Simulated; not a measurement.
# ScCuO2: structure and electronic properties

This session takes ScCuO2 and sets out to find the equilibrium cell and compute bands, density of states and charges.

Program: an electronic-structure code. Level of theory: DFT LDA, scalar-relativistic, plane waves, PAW. These are calculated values, not measurements.

## Step 1: The starting structure

Symmetry: R-3m, No. 166, trigonal system. The conventional cell has a = 3.215 Å, b = 3.215 Å, c = 17.089 Å, α = 90.00°, β = 90.00°, γ = 120.00°. Around Sc (site symmetry -3m) lie 6 O at 2.13 Å. Around Cu (site symmetry -3m) lie 2 O at 1.80 Å. O (site symmetry 3m) is surrounded by 1 Cu at 1.80 Å and 3 Sc at 2.13 Å.

Coordinates:

```cif
data_structure
_symmetry_space_group_name_H-M 'R-3m:H'
_symmetry_Int_Tables_number 166
_cell_length_a 3.2155
_cell_length_b 3.2155
_cell_length_c 17.0890
_cell_angle_alpha 90.000
_cell_angle_beta 90.000
_cell_angle_gamma 120.000
_cell_volume 153.02
loop_
_atom_site_label
_atom_site_type_symbol
_atom_site_symmetry_multiplicity
_atom_site_Wyckoff_symbol
_atom_site_fract_x
_atom_site_fract_y
_atom_site_fract_z
_atom_site_occupancy
Sc1 Sc 3 b 0.66667 0.33333 0.83333 1
Cu1 Cu 3 a 0.00000 0.00000 0.00000 1
O1 O 6 c 0.33333 0.66667 0.77187 1
```

Source of the structure: the Crystallography Open Database.

## Step 2: Probe: one point at the start

input.yaml reads:

```yaml
crystal:
  lattice:
    - [1.6077489855, 0.9282343096, 5.69633]
    - [-1.6077489855, 0.9282343096, 5.69633]
    - [0.0, -1.8564686191, 5.69633]
  atoms:
    - { symbol: Sc, position: [0.5, 0.5, 0.5] }
    - { symbol: Cu, position: [0.0, 0.0, 0.0], spin: 1.0 }
    - { symbol: O, position: [0.1052, 0.1052, 0.1052] }
    - { symbol: O, position: [0.8948, 0.8948, 0.8948] }
basis:
  ecutwfc: 420
kpoints:
  mp_grid: { grid: [6, 6, 6] }
hamiltonian:
  xc: lda
scf:
  occupations: { method: gaussian, width: 0.1 }
  lower_state_search: "off"
output:
  forces: true
  stress: true
  eigenvalues: true
  populations: true
magnetization:
  spin_polarized: true
```

On the command line:

```sh
dft run input.yaml --threads 1 --pin off --max-ram 2560MiB --backend cpu --events-out ev --progress --plain --runs-dir out
```

Output, shortened:

```text
[...]
SCF converged after 17 iterations
Magnetization: 0.0000 μB (21.0000 up, 21.0000 down)
Absolute magnetization: 0.0000 μB (∫|ρ↑−ρ↓|, with the PAW one-centre terms)
Spin contamination: 0.0000 ħ² per cell (⟨S²⟩ above its minimum at these occupations)
Per-site moments (μB) at R_I (Å): [(-4.11369925317262e-7, 0.8798754304787753), (2.700219606223274e-7, 0.7415767210499997), (8.795405032296085e-7, 0.74157672105), (8.795405032401177e-7, 0.7415767210499997)]
Free energy (F): -9759.900337 eV
[...]
E sigma→0 (E₀):  -9759.900337 eV
Fermi energy:    10.128839 eV
[...]
--- Forces (eV/Å), atoms counted from 1 ---
  atom   1  Sc    -0.00000000     0.00000000    -0.00000000
  atom   2  Cu     0.00000000     0.00000000    -0.00000000
  atom   3  O      0.00000000     0.00000000     0.66024951
  atom   4  O      0.00000000    -0.00000000    -0.66024951
[...]
--- Stress (GPa, compression-positive) ---
       -7.378521       0.000000       0.000000
        0.000000      -7.378521      -0.000000
        0.000000      -0.000000      -8.828737
  P = ⅓ Tr σ = -7.8619 GPa (-78.619 kbar)
--- Band table (eV; the first three rows and the last of 64) ---
[... band rows left out ...]
[...]
--- Löwdin populations: 4 sites ---
  site symbol       q [e]    m [muB]
     0     Sc      9.8993    -0.0000
     1     Cu     18.4016    -0.0000
     2      O      6.7767     0.0000
     3      O      6.7767     0.0000
  spilling = 0.003472 (of n_electrons = 42.000000)
```

Wall time 9.4 s (1 thread of Arm Neoverse V1, shared host); peak memory 0.37 GiB.

Per atom:

| atom | Löwdin electrons |
| --- | --- |
| Sc1 | 9.90 |
| Cu2 | 18.40 |
| O3 | 6.78 |
| O4 | 6.78 |

From the probe: pressure -7.9 GPa, largest force 0.66 eV/Å, gap on this mesh 2.08 eV. Stress or forces are large, so a loose relaxation on a coarse mesh comes first.

## Step 3: Coarse relaxation

input.yaml reads:

```yaml
crystal:
  lattice:
    - [1.6077489855, 0.9282343096, 5.69633]
    - [-1.6077489855, 0.9282343096, 5.69633]
    - [0.0, -1.8564686191, 5.69633]
  atoms:
    - { symbol: Sc, position: [0.5, 0.5, 0.5] }
    - { symbol: Cu, position: [0.0, 0.0, 0.0] }
    - { symbol: O, position: [0.1052, 0.1052, 0.1052] }
    - { symbol: O, position: [0.8948, 0.8948, 0.8948] }
basis:
  ecutwfc: 420
kpoints:
  mp_grid: { grid: [6, 6, 6] }
hamiltonian:
  xc: lda
scf:
  occupations: { method: gaussian, width: 0.1 }
output:
  forces: true
  stress: true
  eigenvalues: true
relax:
  adjacent_minimum: "off"
  f_tol: 0.05
  max_steps: 80
  cell: { stress_tol: 0.5 }
```

On the command line:

```sh
dft run input.yaml --threads 1 --pin off --max-ram 2560MiB --backend cpu --events-out ev --progress --plain --runs-dir out
```

Output:

```text
Warning: RAYON_NUM_THREADS=1 ignored (pool sized by the plan → 1); use --threads N
basis.fft_grid_basis auto: the FFT boxes are laid along the combinations [[1, 0, -1], [0, 1, -1], [0, 0, 1]] of the cell's own vectors, 3.215, 3.215 and 5.991 Å long. The dense box has 24×24×45 points. Along the cell's own vectors, as sized, it would have 45×45×45, 3.52 times as many. Of the 12 symmetry operations that the crystal satisfies within crystal.symmetry.tolerance (time reversal apart; of a slab, those that keep its plane) the dense box along the cell's own vectors carries 12, and the one as laid loses 8 of those. basis.fft_grid_basis: typed keeps the cell's own vectors: state it where this run's energies or levels are differenced outside the engine with another run's, or held beside a run that keeps those vectors.
Engine: dft, aarch64-unknown-linux-gnu
Pseudopotentials: kind: paw
Pseudopotential: Sc, paw, valence charge 11, recommended cutoff 420 eV (normal), Sc.paw
Pseudopotential: Cu, paw, valence charge 19, recommended cutoff 420 eV (normal), Cu.paw
Pseudopotential: O, paw, valence charge 6, recommended cutoff 420 eV (normal), O.paw
Functional definition: SPW92
  exchange = slater_x
  correlation = pw_c
Crystal: 4 atoms, lattice volume = 51.006 Å³
Basis set: ecut = 420 eV, 1003 PW (Γ), FFT grids on a1−a3, a2−a3, a3
Bands: 26, of which v1, the nominal top of the filled ones, is band 21 counted from 1 (20 counted from 0)
Symmetry: 12 space group operations
Space group: R-3m (ITA 166), of the structure as read, at distance tolerance 3.7e-5 Å
k-points: 32 of 216
Non-local potential: Sc, projectors of the file, l = 0: 3, l = 1: 2, l = 2: 3, l = 3: 1
Non-local potential: Cu, projectors of the file, l = 0: 3, l = 1: 2, l = 2: 3, l = 3: 1
Non-local potential: O, projectors of the file, l = 0: 2, l = 1: 2, l = 2: 1
PAW form: soft (Blöchl's): semilocal exchange-correlation on the pseudo side does not see the compensation charge
PAW frozen core: Sc, regenerated for the run's functional, and the local potential with it (the file was generated under x = pbe(κ = 0.804, μ = 0.2195149727645171), c = pbe(β = 0.06672455060314922))
PAW frozen core: Cu, regenerated for the run's functional, and the local potential with it (the file was generated under x = pbe(κ = 0.804, μ = 0.2195149727645171), c = pbe(β = 0.06672455060314922))
PAW frozen core: O, regenerated for the run's functional, and the local potential with it (the file was generated under x = pbe(κ = 0.804, μ = 0.2195149727645171), c = pbe(β = 0.06672455060314922))
PAW one-centre angular grid: Sc, 590 points (default); XC on 64 Gauss nodes
PAW one-centre angular grid: Cu, 590 points (default); XC on 64 Gauss nodes
PAW one-centre angular grid: O, 110 points (default); XC on 64 Gauss nodes
Initial density: superposition of atomic densities (neutral atoms: chi_scale 0, normalization atom), corrected by the library's trained network
Initial wavefunctions: pseudopotential atomic-orbital guess
Functional: x = slater, c = lda
SCF iter   1: F=—  HF=-9759.938129 eV  |F-HF|=—  |Δ(HF+E_count)|=         —  Δρ=2.02e-2  dr2=1.60e-1  ethr=1.77e-3  ⟨swp⟩=4.8  Hψ=2966  notcnv=0
preconditioner: auto → none  [insulator: Δε(μ)=1.934 eV  Ē_g=13.176 eV  σ=0.100 eV  W_gap=1.00  n_scr=16 (ndim 8)  ℏωp=29.4 eV  f_vac=0.015  D(μ)=0.00/eV (n_scr^D=0)  ε∞_Penn≈6.0]
SCF iter   2: F=—  HF=-9759.944793 eV  |F-HF|=—  |Δ(HF+E_count)|=   6.66e-3  Δρ=2.22e-2  dr2=1.94e-1  ethr=3.82e-4  ⟨swp⟩=2.0  Hψ=1635  notcnv=0  defer=32
SCF iter   3: F=—  HF=-9759.901521 eV  |F-HF|=—  |Δ(HF+E_count)|=   4.33e-2  Δρ=4.66e-3  dr2=5.64e-3  ethr=3.82e-4  ⟨swp⟩=2.0  Hψ=1268  notcnv=0  defer=32
SCF iter   4: F=—  HF=-9759.900574 eV  |F-HF|=—  |Δ(HF+E_count)|=   9.48e-4  Δρ=1.70e-3  dr2=8.21e-4  ethr=1.34e-5  ⟨swp⟩=2.1  Hψ=1305  notcnv=0  defer=32
SCF iter   5: F=—  HF=-9759.900365 eV  |F-HF|=—  |Δ(HF+E_count)|=   2.08e-4  Δρ=8.01e-4  dr2=1.18e-4  ethr=1.95e-6  ⟨swp⟩=2.0  Hψ=1131  notcnv=0  defer=32
SCF iter   6: F=—  HF=-9759.900338 eV  |F-HF|=—  |Δ(HF+E_count)|=   2.77e-5  Δρ=2.12e-4  dr2=8.16e-6  ethr=2.81e-7  ⟨swp⟩=2.2  Hψ=1170  notcnv=0  defer=32
SCF iter   7: F=—  HF=-9759.900337 eV  |F-HF|=—  |Δ(HF+E_count)|=   7.32e-7  Δρ=1.98e-5  dr2=1.70e-7  ethr=1.94e-8  ⟨swp⟩=2.0  Hψ=1315  notcnv=0  defer=32
SCF iter   8: F=-9759.900337 eV  HF=-9759.900337 eV  |F-HF|=1.26e-8  |Δ(HF+E_count)|=   3.21e-8  Δρ=8.33e-6  dr2=1.82e-8  ethr=2.38e-10  ⟨swp⟩=7.4  Hψ=3345  notcnv=0
SCF 1 converged in 8 iterations: F = -9759.900337 eV  dr2 = 1.82e-8
relax step   1: F+E_penalty+E_count = -9759.90033682 eV  Δ(F+E_penalty+E_count) = +0.000e0 eV  max|allowed force component| = 6.602e-1 eV/Å  Δτ_max = 0.0000 Å  P = -7.862 GPa  Ω = 51.006 Å³  (8 SCF iters, dr2 threshold 1.00e-7 eV, accepted)
Crystal: 4 atoms, lattice volume = 49.047 Å³
Basis set: ecut = 420 eV, 961 PW (Γ), FFT grids on a1−a3, a2−a3, a3
Initial density: handed on by an earlier stage of this run
Initial wavefunctions: those handed on with the density
iter 1 solved again at ethr=6.82e-5 eV; its pass at ethr=3.10e-3 eV (dr2=2.86e-2 eV) is discarded
SCF iter   1: F=—  HF=-9759.992318 eV  |F-HF|=—  |Δ(HF+E_count)|=         —  Δρ=7.51e-3  dr2=2.88e-2  ethr=6.82e-5  ⟨swp⟩=1.0  Hψ=4006  notcnv=0
preconditioner: auto → none  [insulator: Δε(μ)=2.049 eV  Ē_g=13.493 eV  σ=0.100 eV  W_gap=1.00  n_scr=16 (ndim 8)  ℏωp=30.0 eV  f_vac=0.007  D(μ)=0.00/eV (n_scr^D=0)  ε∞_Penn≈5.9]
SCF iter   2: F=—  HF=-9759.986427 eV  |F-HF|=—  |Δ(HF+E_count)|=   5.89e-3  Δρ=1.82e-3  dr2=1.30e-3  ethr=6.82e-5  ⟨swp⟩=2.0  Hψ=1351  notcnv=0  defer=1
SCF iter   3: F=—  HF=-9759.986199 eV  |F-HF|=—  |Δ(HF+E_count)|=   2.29e-4  Δρ=8.28e-4  dr2=1.50e-4  ethr=3.11e-6  ⟨swp⟩=2.2  Hψ=1135  notcnv=0  defer=1
SCF iter   4: F=—  HF=-9759.986200 eV  |F-HF|=—  |Δ(HF+E_count)|=   8.93e-7  Δρ=3.55e-4  dr2=3.37e-5  ethr=3.58e-7  ⟨swp⟩=2.2  Hψ=1217  notcnv=0  defer=1
SCF iter   5: F=—  HF=-9759.986190 eV  |F-HF|=—  |Δ(HF+E_count)|=   1.00e-5  Δρ=8.04e-5  dr2=6.81e-7  ethr=8.02e-8  ⟨swp⟩=2.0  Hψ=1213  notcnv=0  defer=1
SCF iter   6: F=-9759.986190 eV  HF=-9759.986190 eV  |F-HF|=7.25e-9  |Δ(HF+E_count)|=   1.32e-7  Δρ=1.40e-5  dr2=2.54e-8  ethr=9.52e-10  ⟨swp⟩=5.2  Hψ=3365  notcnv=0
SCF 2 converged in 6 iterations: F = -9759.986190 eV  dr2 = 2.54e-8
relax step   2: F+E_penalty+E_count = -9759.98618972 eV  Δ(F+E_penalty+E_count) = -8.585e-2 eV  max|allowed force component| = 2.033e-2 eV/Å  Δτ_max = 0.0292 Å  P = -1.334 GPa  Ω = 49.047 Å³  energy of the carried Pulay correction = +8.114e-3 eV  (6 SCF iters, dr2 threshold 4.00e-7 eV, accepted)
Crystal: 4 atoms, lattice volume = 48.565 Å³
iter 1 solved again at ethr=4.96e-6 eV; its pass at ethr=3.10e-3 eV (dr2=2.08e-3 eV) is discarded
SCF iter   1: F=—  HF=-9759.990565 eV  |F-HF|=—  |Δ(HF+E_count)|=         —  Δρ=2.06e-3  dr2=2.09e-3  ethr=4.96e-6  ⟨swp⟩=1.3  Hψ=4088  notcnv=0
preconditioner: auto → none  [insulator: Δε(μ)=2.139 eV  Ē_g=13.576 eV  σ=0.100 eV  W_gap=1.00  n_scr=16 (ndim 8)  ℏωp=30.1 eV  f_vac=0.007  D(μ)=0.00/eV (n_scr^D=0)  ε∞_Penn≈5.9]
SCF iter   2: F=—  HF=-9759.990150 eV  |F-HF|=—  |Δ(HF+E_count)|=   4.16e-4  Δρ=3.32e-4  dr2=8.06e-5  ethr=4.96e-6  ⟨swp⟩=2.0  Hψ=1145  notcnv=0
SCF iter   3: F=—  HF=-9759.990125 eV  |F-HF|=—  |Δ(HF+E_count)|=   2.51e-5  Δρ=2.88e-4  dr2=2.39e-5  ethr=1.92e-7  ⟨swp⟩=2.0  Hψ=1188  notcnv=0
SCF iter   4: F=—  HF=-9759.990121 eV  |F-HF|=—  |Δ(HF+E_count)|=   3.99e-6  Δρ=7.25e-5  dr2=1.25e-6  ethr=5.69e-8  ⟨swp⟩=2.1  Hψ=1069  notcnv=0
iter 5 did not close the SCF: its close was put off for the readings that it lacked (scf_convergence_deferred on its scf_iter line)
SCF iter   5: F=-9759.990120 eV  HF=-9759.990120 eV  |F-HF|=1.02e-8  |Δ(HF+E_count)|=   3.09e-7  Δρ=1.95e-5  dr2=5.69e-8  ethr=2.98e-9  ⟨swp⟩=2.0  Hψ=1171  notcnv=0
SCF iter   6: F=-9759.990120 eV  HF=-9759.990120 eV  |F-HF|=8.37e-11  |Δ(HF+E_count)|=   1.72e-8  Δρ=3.50e-6  dr2=2.63e-9  ethr=1.35e-10  ⟨swp⟩=2.2  Hψ=2670  notcnv=0
SCF 3 converged in 6 iterations: F = -9759.990120 eV  dr2 = 2.63e-9
relax step   3: F+E_penalty+E_count = -9759.99012034 eV  Δ(F+E_penalty+E_count) = -3.931e-3 eV  max|allowed force component| = 2.609e-2 eV/Å  Δτ_max = 0.0029 Å  P = +0.092 GPa  Ω = 48.565 Å³  energy of the carried Pulay correction = +1.016e-2 eV  (6 SCF iters, dr2 threshold 4.00e-7 eV, accepted)
Initial wavefunctions: pseudopotential atomic-orbital guess (no wavefunctions were taken with the density)
iter 1 solved again at ethr=6.52e-8 eV; its pass at ethr=3.10e-3 eV (dr2=2.74e-5 eV) is discarded
SCF iter   1: F=—  HF=-9759.981996 eV  |F-HF|=—  |Δ(HF+E_count)|=         —  Δρ=4.03e-4  dr2=1.16e-5  ethr=6.52e-8  ⟨swp⟩=3.0  Hψ=5331  notcnv=0
preconditioner: auto → none  [insulator: Δε(μ)=2.180 eV  Ē_g=13.590 eV  σ=0.100 eV  W_gap=1.00  n_scr=16 (ndim 8)  ℏωp=30.1 eV  f_vac=0.008  D(μ)=0.00/eV (n_scr^D=0)  ε∞_Penn≈5.9]
SCF iter   2: F=—  HF=-9759.981994 eV  |F-HF|=—  |Δ(HF+E_count)|=   1.35e-6  Δρ=1.77e-4  dr2=2.05e-6  ethr=2.75e-8  ⟨swp⟩=2.0  Hψ=1162  notcnv=0
SCF iter   3: F=—  HF=-9759.981992 eV  |F-HF|=—  |Δ(HF+E_count)|=   1.88e-6  Δρ=4.16e-5  dr2=1.24e-7  ethr=4.89e-9  ⟨swp⟩=1.9  Hψ=932  notcnv=0
iter 4 did not close the SCF: its close was put off for the readings that it lacked (scf_convergence_deferred on its scf_iter line)
SCF iter   4: F=-9759.981992 eV  HF=-9759.981992 eV  |F-HF|=1.46e-11  |Δ(HF+E_count)|=   1.87e-8  Δρ=2.70e-6  dr2=9.49e-10  ethr=2.94e-10  ⟨swp⟩=2.0  Hψ=1216  notcnv=0
iter 5 did not close the SCF: its close was put off for the readings that it lacked (scf_convergence_deferred on its scf_iter line)
SCF iter   5: F=-9759.981992 eV  HF=-9759.981992 eV  |F-HF|=5.53e-10  |Δ(HF+E_count)|=  3.09e-10  Δρ=1.24e-6  dr2=4.59e-10  ethr=2.26e-12  ⟨swp⟩=2.1  Hψ=1462  notcnv=0
SCF iter   6: F=-9759.981992 eV  HF=-9759.981992 eV  |F-HF|=2.55e-11  |Δ(HF+E_count)|=  1.27e-10  Δρ=3.20e-7  dr2=2.45e-11  ethr=1.09e-12  ⟨swp⟩=2.0  Hψ=2840  notcnv=0
SCF 4 converged in 6 iterations: F = -9759.981992 eV  dr2 = 2.45e-11
relax step   4: F+E_penalty+E_count = -9759.98199231 eV  Δ(F+E_penalty+E_count) = +8.128e-3 eV  max|allowed force component| = 2.709e-2 eV/Å  Δτ_max = 0.0000 Å  P = -0.181 GPa  Ω = 48.565 Å³  stress off target by 4.76e-1 GPa  SCF on the basis re-selected at this cell (its energy is not comparable with the rows above)  (6 SCF iters)
basis re-selected at this cell: Δ(F+E_penalty+E_count) = +8.128e-3 eV, ΔP = -0.273 GPa vs the last step (what re-selecting the basis moved, of the pressure what is left beyond the Pulay correction that the steps carried, after the strain that the cell walked since its last selection, with what the two solves' SCF thresholds leave and, on support functions, any second-order correction that the steps lacked; it is no measure of the basis error at this ecutwfc). The dense FFT grid was sized anew with the basis: this SCF ran on 24×24×40 points, the steps before it on 24×24×45, so part of this shift can come from that change (see relax.cell in the input reference). This SCF's stress stands 4.76e-1 GPa from its target on what of the cell is left free (relax.cell.stress_tol is 5.00e-1 GPa) and its largest allowed force component is 2.71e-2 eV/Å (relax.f_tol is 5.00e-2 eV/Å): within both
SCF converged after 6 iterations
Free energy (F): -9759.981992 eV
Harris-Foulkes:  -9759.981992 eV  (|F-HF|=2.55e-11)
Internal energy: -9759.981992 eV  (E = F + TS)
E sigma→0 (E₀):  -9759.981992 eV
Fermi energy:    10.837254 eV
--- Per-component energies (eV) ---
  E_band       = -612.327586
  E_kinetic    = 914.657233
  E_local      = -6496.565603  (includes V_loc(G=0)·N_el)
  E_nonlocal   = 580.401362
  E_hartree    = 2733.272979
  E_xc         = -338.482064
  E_vxc        = -432.245701  (∫ρ·V_xc dr)
  E_paw        = -2799.024827  (= ΣΔE_a)
  E_vpaw       = -645.125718  (= ΣTr[D̂ρ^β])
  E_aug_tail   = 0.005259  (compensation charges beyond the density's cutoff)
  E_ewald      = -4355.194756
  E_core_change = 0.948426  (= ΣΔE_core)
  E_smearing   = -0.000000  (= −TS)
  E_closure    = 0.000000  (closes the sum)
  Σ components = -9759.981992   (vs F -9759.981992, Δ=0.00e0)
--- Forces (eV/Å), atoms counted from 1 ---
  atom   1  Sc     0.00000000     0.00000000     0.00000000
  atom   2  Cu    -0.00000000     0.00000000    -0.00000000
  atom   3  O     -0.00000000    -0.00000000    -0.02709071
  atom   4  O      0.00000000     0.00000000     0.02709071
  max |Σ_I F_I| component: 4.63e-18 eV/Å
--- Stress (GPa, compression-positive) ---
       -0.033263       0.000000       0.000000
        0.000000      -0.033263      -0.000000
        0.000000      -0.000000      -0.476179
  P = ⅓ Tr σ = -0.1809 GPa (-1.809 kbar)
--- Band table (eV; the first three rows and the last of 32) ---
  k-point 0: bands = ["-100.7263", "-58.7828", "-58.4486", "-58.4486", "-38.2309", "-17.3674", "-16.9429", "-16.9429", "-8.8435", "-7.3567", "2.7953", "5.0962", "5.0962", "6.4807", "6.6808", "7.5982", "7.5982", "8.3608", "8.3608", "8.7749", "8.7749", "12.4958", "13.2534", "13.2534", "14.2425", "16.6472"]
  k-point 1: bands = ["-100.7262", "-58.7826", "-58.4499", "-58.4490", "-38.2104", "-17.3159", "-17.1516", "-16.9764", "-8.5414", "-7.5023", "3.1277", "4.7304", "5.2652", "6.2376", "6.7927", "7.2329", "7.5570", "8.3360", "8.4827", "8.8625", "8.8872", "12.8289", "13.1796", "13.6399", "14.2094", "15.8577"]
  k-point 2: bands = ["-100.7261", "-58.7824", "-58.4525", "-58.4497", "-38.1690", "-17.5476", "-17.1975", "-17.0426", "-8.0493", "-7.6974", "3.8149", "4.4340", "5.2981", "5.6305", "6.5114", "6.6059", "7.8416", "8.7154", "8.7741", "9.1113", "9.1200", "12.6950", "13.6545", "14.0100", "14.2581", "15.9051"]
  k-point 31: bands = ["-100.7262", "-58.7828", "-58.4486", "-58.4486", "-38.2309", "-17.3717", "-16.9430", "-16.9430", "-8.6200", "-7.6519", "4.1683", "4.6349", "5.3689", "5.3689", "6.7292", "6.7292", "6.7593", "8.3665", "8.3665", "9.5376", "9.5376", "13.2152", "13.2152", "13.7317", "14.0261", "16.0115"]
--- Relaxed structure (3 steps of the walk, 3 accepted, 1 SCFs on fresh bases) ---
  F+E_penalty+E_count = -9759.98199231 eV   max|allowed force component| = 2.709e-2 eV/Å   (the final SCF, on the basis selected at the relaxed cell)
  cell:  # Å, volume = 48.5652 Å³
    - [1.583535731508609, 0.9142547808742447, 5.590859635880001]
    - [-1.583535731508609, 0.9142547808742447, 5.590859635880001]
    - [1.9501650896593716e-34, -1.8285095616994143, 5.590859635888028]
  atoms:
    - { symbol: Sc, position: [0.5, 0.5, 0.5000000000000001] }
    - { symbol: Cu, position: [-1.0151117625743537e-19, -1.0151117625743539e-19, -1.0151117626186915e-19] }
    - { symbol: O, position: [0.10673818704810277, 0.10673818704810277, 0.10673818704810278] }
    - { symbol: O, position: [0.8932618129518972, 0.8932618129518972, 0.8932618129518974] }
```

Run time: 11 s. Hardware: 1 thread of Arm Neoverse V1, shared host; peak memory 0.36 GiB.

The steps of the relaxation:

| step | energy from step 1 (eV/cell) | largest force component (eV/Å) | pressure (GPa) | volume (Å³) |
| --- | --- | --- | --- | --- |
| 1 | 0.0000 | 0.6602 | -7.86 | 51.01 |
| 2 | -0.0859 | 0.0203 | -1.33 | 49.05 |
| 3 | -0.0898 | 0.0261 | 0.09 | 48.57 |
| 4 | -0.0817 | 0.0271 | -0.18 | 48.57 |

Step 1 is the start. Step 4 repeats the geometry before it on a plane-wave basis chosen anew for that cell, so its energy need not be comparable with the rows above.

Lengths and angles in the start's conventional setting:

|  | before | after | change |
| --- | --- | --- | --- |
| a (Å) | 3.215 | 3.167 | -1.5 % |
| b (Å) | 3.215 | 3.167 | -1.5 % |
| c (Å) | 17.089 | 16.773 | -1.9 % |
| volume (Å³/atom) | 12.75 | 12.14 | -4.8 % |
| shortest distance (Å) | 1.798 | 1.790 | -0.4 % |
| space group (0.01 Å) | R-3m | R-3m | same |

Forces and stress were held to the start's 12 operations: a distortion of lower symmetry was not tested.

[end of part 1 of 3]
